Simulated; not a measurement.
# AlN: energy landscapes

This session takes AlN and sets out to get the zone-centre phonons and trace the energy along mode 4.

Program: an electronic-structure code. Level of theory: DFT r2SCAN, scalar-relativistic, plane waves, PAW. These are calculated values, not measurements.

## Step 1: Starting point

The structure is cubic, space group F-43m (No. 216). The conventional cell has a = 4.368 Å, b = 4.368 Å, c = 4.368 Å, α = 90.00°, β = 90.00°, γ = 90.00°. Al (site symmetry -43m) is surrounded by 4 N at 1.89 Å. Around N (site symmetry -43m) lie 4 Al at 1.89 Å.

Structure file:

```xyz
2
Lattice="0.0000 2.1840 2.1840 2.1840 0.0000 2.1840 2.1840 2.1840 0.0000" Properties=species:S:1:pos:R:3 pbc="T T T"
Al    0.0000    0.0000    0.0000
N     3.2760    3.2760    3.2760
```

It goes back to an entry of the Materials Project, which need not be the stable form.

No relaxation comes first: the listed cell is the starting point.

## Step 2: The reference cell

The reference gives a free energy of -928.4372 eV, pressure 0.26 GPa, largest force 0.000 eV/Å and gap on the mesh 3.94 eV. It was computed beforehand with the settings of the runs below.

## Step 3: Zone-centre phonons by finite displacements

input.yaml

```yaml
crystal:
  lattice:
    - [0.0, 2.1839935596, 2.1839935596]
    - [2.1839935596, 0.0, 2.1839935596]
    - [2.1839935596, 2.1839935596, 0.0]
  atoms:
    - { symbol: Al, position: [0.0, 0.0, 0.0] }
    - { symbol: "N", position: [0.75, 0.75, 0.75] }
basis:
  ecutwfc: 500
kpoints:
  mp_grid: { grid: [10, 10, 10] }
hamiltonian:
  xc: r2scan
scf:
  occupations: { method: gaussian, width: 0.05 }
output:
  eigenvalues: true
phonons:
  method: fd
  supercell: [1, 1, 1]
  amplitude: 0.02
  eigenvectors: true
  dielectric: false
```

Launch:

```sh
dft run input.yaml --threads 2 --pin off --max-ram 5120MiB --backend cpu --events-out ev --progress --plain --runs-dir out
```

Log, cut to the lines that bear on the results:

```text
Warning: RAYON_NUM_THREADS=2 ignored (pool sized by the plan → 2); use --threads N
[...]
Pseudopotentials: kind: paw
Pseudopotential: Al, paw, valence charge 3, recommended cutoff 500 eV (meta_gga), Al.paw
Pseudopotential: N, paw, valence charge 5, recommended cutoff 500 eV (meta_gga), N.paw
Functional definition: r2SCAN
[...]
Crystal: 2 atoms, lattice volume = 20.835 Å³
Basis set: ecut = 500 eV, 531 PW (Γ), exchange–correlation on 144×144×144 points (216 copies of the dense FFT grid, shifted against one another)
Bands: 8, of which v1, the nominal top of the filled ones, is band 4 counted from 1 (3 counted from 0)
Symmetry: 24 space group operations
k-points: 47 of 1000 (time reversal used)
[...]
SCF iter   1: F=—  HF=-928.366698 eV  |F-HF|=—  |Δ(HF+E_count)|=         —  Δρ=6.95e-3  dr2=1.09e-2  dr2_τ=1.56e-1  ethr=1.77e-3  ⟨swp⟩=4.7  Hψ=2779  notcnv=0
[...]
Symmetry: 4 space group operations
[...]
SCF iter   7: F=-928.434167 eV  HF=-928.434167 eV  |F-HF|=1.50e-11  |Δ(HF+E_count)|=   1.21e-9  Δρ=2.91e-7  dr2=8.58e-12  dr2_τ=4.77e-13  ethr=1.25e-12  ⟨swp⟩=4.0  Hψ=4108  notcnv=0
[...]
SCF converged after 2 iterations
Free energy (F): -928.437163 eV
[...]
E sigma→0 (E₀):  -928.437163 eV
Fermi energy:    8.674647 eV
[...]
--- Forces (eV/Å), atoms counted from 1 ---
  atom   1  Al    -0.00000000     0.00000000    -0.00000000
  atom   2  N      0.00000000    -0.00000000     0.00000000
[...]
--- Band table (eV; the first three rows and the last of 47) ---
  k-point 0: bands = ["-9.0403", "6.7037", "6.7037", "6.7037", "11.5569", "20.2376", "20.2376", "20.2376"]
[...]
--- Phonons: 2 displaced members + reference (amplitude 0.02 Å, Σ member SCF iterations 14) ---
  symmetry images taken by strict's conditions (phonons.symmetry_images: auto; settled by no image being taken that strict refuses)
  ASR residual: 1.666e-4 → 0.000e0 eV/Å²; symmetrization residual: 1.037e-4 eV/Å²
  largest component of a force at the reference: 3.3e-16 eV/Å
  ASR residual per site (eV/Å²): 1.67e-4 1.10e-4
  Γ frequencies (cm⁻¹): 0.00 0.00 0.00 664.61 664.61 664.61
  density of states and harmonic sums: on the 24×24×24 q-mesh, interpolated from the force constants of a 1×1×1 supercell (no non-analytic term)
  largest difference from the sums on the solved wave vectors: F 2.51e-1 eV, S 5.09e-4 and C_V 2.58e-4 eV/K
[...]
```

Run time: 23 s. Hardware: 2 threads of Intel Xeon at 2.50GHz (Skylake/Cascade Lake), shared host; peak memory 0.57 GiB.

Wavenumbers in cm⁻¹, from the file of eigenvectors (i: imaginary; no LO–TO term): 1: 0, 2: 0, 3: 0, 4: 665, 5: 665, 6: 665. Three modes near zero are the rigid translations.

## Step 4: The scan: a frozen normal mode

Mode 4 of the phonon run on this cell, counted from the lowest, is frozen in: each atom moves by x times its row below, so x is the largest displacement.

```
atom     ux     uy      uz
 Al1  0.000  0.000  -0.519
  N2  0.000  0.000   1.000
```

## Step 5: x = -0.300 Å

input.yaml

```yaml
crystal:
  lattice:
    - [0.0, 2.1839935596, 2.1839935596]
    - [2.1839935596, 0.0, 2.1839935596]
    - [2.1839935596, 2.1839935596, 0.0]
  atoms:
    - { symbol: Al, position: [0.0356548263, 0.0356548263, -0.0356548263] }
    - { symbol: "N", position: [0.6813184788, 0.6813184788, 0.8186815212] }
basis:
  ecutwfc: 500
kpoints:
  mp_grid: { grid: [10, 10, 10] }
hamiltonian:
  xc: r2scan
scf:
  occupations: { method: gaussian, width: 0.05 }
output:
  forces: true
  stress: true
  eigenvalues: true
```

Launch:

```sh
dft run input.yaml --threads 2 --pin off --max-ram 5120MiB --backend cpu --events-out ev --progress --plain --runs-dir out
```

Log, cut to the lines that bear on the results:

```text
Warning: RAYON_NUM_THREADS=2 ignored (pool sized by the plan → 2); use --threads N
[...]
Pseudopotentials: kind: paw
Pseudopotential: Al, paw, valence charge 3, recommended cutoff 500 eV (meta_gga), Al.paw
Pseudopotential: N, paw, valence charge 5, recommended cutoff 500 eV (meta_gga), N.paw
Functional definition: r2SCAN
[...]
Crystal: 2 atoms, lattice volume = 20.835 Å³
Basis set: ecut = 500 eV, 531 PW (Γ), exchange–correlation on 96×96×96 points (64 copies of the dense FFT grid, shifted against one another)
Bands: 8, of which v1, the nominal top of the filled ones, is band 4 counted from 1 (3 counted from 0)
Symmetry: 4 space group operations
Space group: Imm2 (ITA 44), of the structure as read, at distance tolerance 2.8e-5 Å
k-points: 171 of 1000 (time reversal used)
[...]
SCF iter   1: F=—  HF=-926.981485 eV  |F-HF|=—  |Δ(HF+E_count)|=         —  Δρ=7.92e-3  dr2=1.46e-2  dr2_τ=1.96e-1  ethr=1.77e-3  ⟨swp⟩=5.5  Hψ=10646  notcnv=0
[...]
SCF iter   6: F=-927.042380 eV  HF=-927.042380 eV  |F-HF|=4.49e-9  |Δ(HF+E_count)|=   1.50e-7  Δρ=5.55e-6  dr2=4.30e-9  dr2_τ=1.57e-10  ethr=1.25e-9  ⟨swp⟩=5.0  Hψ=6876  notcnv=0
[...]
SCF converged after 6 iterations
Free energy (F): -927.042380 eV
[...]
E sigma→0 (E₀):  -927.042380 eV
Fermi energy:    9.036923 eV
[...]
--- Forces (eV/Å), atoms counted from 1 ---
  atom   1  Al    -0.00000000     0.00000000    -5.41485298
  atom   2  N      0.00000000     0.00000000     5.41486579
[...]
--- Stress (GPa, compression-positive) ---
       37.239743     -38.428511       0.000000
      -38.428511      37.239743       0.000000
        0.000000       0.000000      -2.684123
  P = ⅓ Tr σ = 23.9318 GPa (239.318 kbar)
--- Band table (eV; the first three rows and the last of 171) ---
  k-point 0: bands = ["-9.1036", "5.4492", "6.8852", "7.5821", "11.0796", "20.1185", "20.1795", "20.5954"]
[...]
```

It took 7 s on 2 threads of Intel Xeon at 2.50GHz (Skylake/Cascade Lake), shared host; peak memory 0.42 GiB.

## Step 6: x = 0.225 Å

Edit input.yaml of step 5 so:

```diff
@@ -6,4 +6,4 @@
   atoms:
-    - { symbol: Al, position: [0.0356548263, 0.0356548263, -0.0356548263] }
-    - { symbol: "N", position: [0.6813184788, 0.6813184788, 0.8186815212] }
+    - { symbol: Al, position: [-0.0267411198, -0.0267411198, 0.0267411198] }
+    - { symbol: "N", position: [0.8015111409, 0.8015111409, 0.6984888591] }
 basis:
```

Launch:

```sh
dft run input.yaml --threads 2 --pin off --max-ram 5120MiB --backend cpu --events-out ev --progress --plain --runs-dir out
```

Log, cut to the lines that bear on the results:

```text
[...]
SCF converged after 6 iterations
Free energy (F): -927.612924 eV
[...]
E sigma→0 (E₀):  -927.612924 eV
Fermi energy:    8.994319 eV
[...]
--- Forces (eV/Å), atoms counted from 1 ---
  atom   1  Al    -0.00000000     0.00000000     4.52386521
  atom   2  N      0.00000000     0.00000000    -4.52391216
[...]
--- Stress (GPa, compression-positive) ---
       21.795456      26.482908      -0.000000
       26.482908      21.795456       0.000000
       -0.000000       0.000000      -0.972031
  P = ⅓ Tr σ = 14.2063 GPa (142.063 kbar)
--- Band table (eV; the first three rows and the last of 171) ---
  k-point 0: bands = ["-9.0804", "5.7232", "6.7957", "7.4374", "11.2855", "20.1346", "20.2540", "20.4250"]
[...]
```

It took 7.8 s on 2 threads of Intel Xeon at 2.50GHz (Skylake/Cascade Lake), shared host; peak memory 0.42 GiB.

## Step 7: Point x = -0.150 Å

Edit input.yaml of step 6 so:

```diff
@@ -6,4 +6,4 @@
   atoms:
-    - { symbol: Al, position: [-0.0267411198, -0.0267411198, 0.0267411198] }
-    - { symbol: "N", position: [0.8015111409, 0.8015111409, 0.6984888591] }
+    - { symbol: Al, position: [0.0178274132, 0.0178274132, -0.0178274132] }
+    - { symbol: "N", position: [0.7156592394, 0.7156592394, 0.7843407606] }
 basis:
@@ -20 +20,5 @@
   eigenvalues: true
+  write_density: true
+  write_potential: true
+  elf: true
+  volumetric_format: npy
```

Launch:

```sh
dft run input.yaml --threads 2 --pin off --max-ram 5120MiB --backend cpu --events-out ev --progress --plain --runs-dir out
```

Log, cut to the lines that bear on the results:

```text
[...]
SCF converged after 6 iterations
Free energy (F): -928.058223 eV
[...]
E sigma→0 (E₀):  -928.058223 eV
Fermi energy:    8.922126 eV
[...]
--- Forces (eV/Å), atoms counted from 1 ---
  atom   1  Al    -0.00000000    -0.00000000    -3.23750247
  atom   2  N      0.00000000    -0.00000000     3.23754223
[...]
--- Stress (GPa, compression-positive) ---
       10.045040     -16.345112       0.000000
      -16.345112      10.045040       0.000000
       -0.000000       0.000000      -0.121500
  P = ⅓ Tr σ = 6.6562 GPa (66.562 kbar)
--- Band table (eV; the first three rows and the last of 171) ---
  k-point 0: bands = ["-9.0598", "6.0415", "6.7412", "7.2434", "11.4355", "20.1614", "20.2804", "20.3145"]
[...]
```

It took 8.2 s on 2 threads of Intel Xeon at 2.50GHz (Skylake/Cascade Lake), shared host; peak memory 0.42 GiB.

The maps below are laid out on this run's own conventional cell (a, b, c = 3.089, 3.089, 4.368 Å).

Density in a lattice plane of the grid's cell (edges 3.09 and 4.37 Å, at 0.000 of the third edge), which holds Al and N.

Ten even steps from ' ' (0.05 e/Å³) to '@' (3.59 e/Å³):
```
                                
                                
                                
                                
                                
                                
                                
                                
                                
              ......            
          ..::::--::::..        
        ..::==++**++--::..      
        ..--**%%@@%%**--..      
      ..::==##@@@@@@%%==::..    
      ..::==##@@@@@@##==::..    
      ..::--++##%%##++--::..    
        ..::--======--::..      
        ......::::::......      
              ......            
                                
```
Columns run along the first of these edges and rows up along the second, over one cell in 16 and 20 even steps from the bottom left corner. Atoms in the plane (fractional): Al at (0.00, 0.98), N at (0.50, 0.28).

ELF in the same plane.

Values, 12 rows by 8 columns:
```
0.02 0.01 0.07 0.17 0.19 0.17 0.06 0.01
0.04 0.06 0.09 0.08 0.06 0.08 0.09 0.06
0.11 0.11 0.09 0.06 0.04 0.06 0.09 0.11
0.07 0.07 0.06 0.07 0.09 0.07 0.06 0.07
0.03 0.03 0.08 0.27 0.40 0.27 0.08 0.03
0.02 0.06 0.36 0.68 0.76 0.68 0.36 0.06
0.04 0.22 0.65 0.80 0.79 0.80 0.65 0.22
0.08 0.41 0.76 0.65 0.24 0.66 0.76 0.41
0.14 0.56 0.83 0.65 0.13 0.65 0.82 0.56
0.11 0.59 0.86 0.83 0.72 0.84 0.86 0.59
0.01 0.17 0.79 0.81 0.79 0.80 0.79 0.18
0.03 0.00 0.27 0.55 0.56 0.56 0.28 0.02
```
Columns run along the first of these edges and rows up along the second, over one cell in 8 and 12 even steps from the bottom left corner. Atoms in the plane (fractional): Al at (0.00, 0.98), N at (0.50, 0.28).

Both are smooth fields of the valence electrons: close to the nuclei they are not physical.

The highest ELF values outside the cores: 0.89 on the N–Al line, 0.7 Å from N.

(Continued in part 2 of 2.)
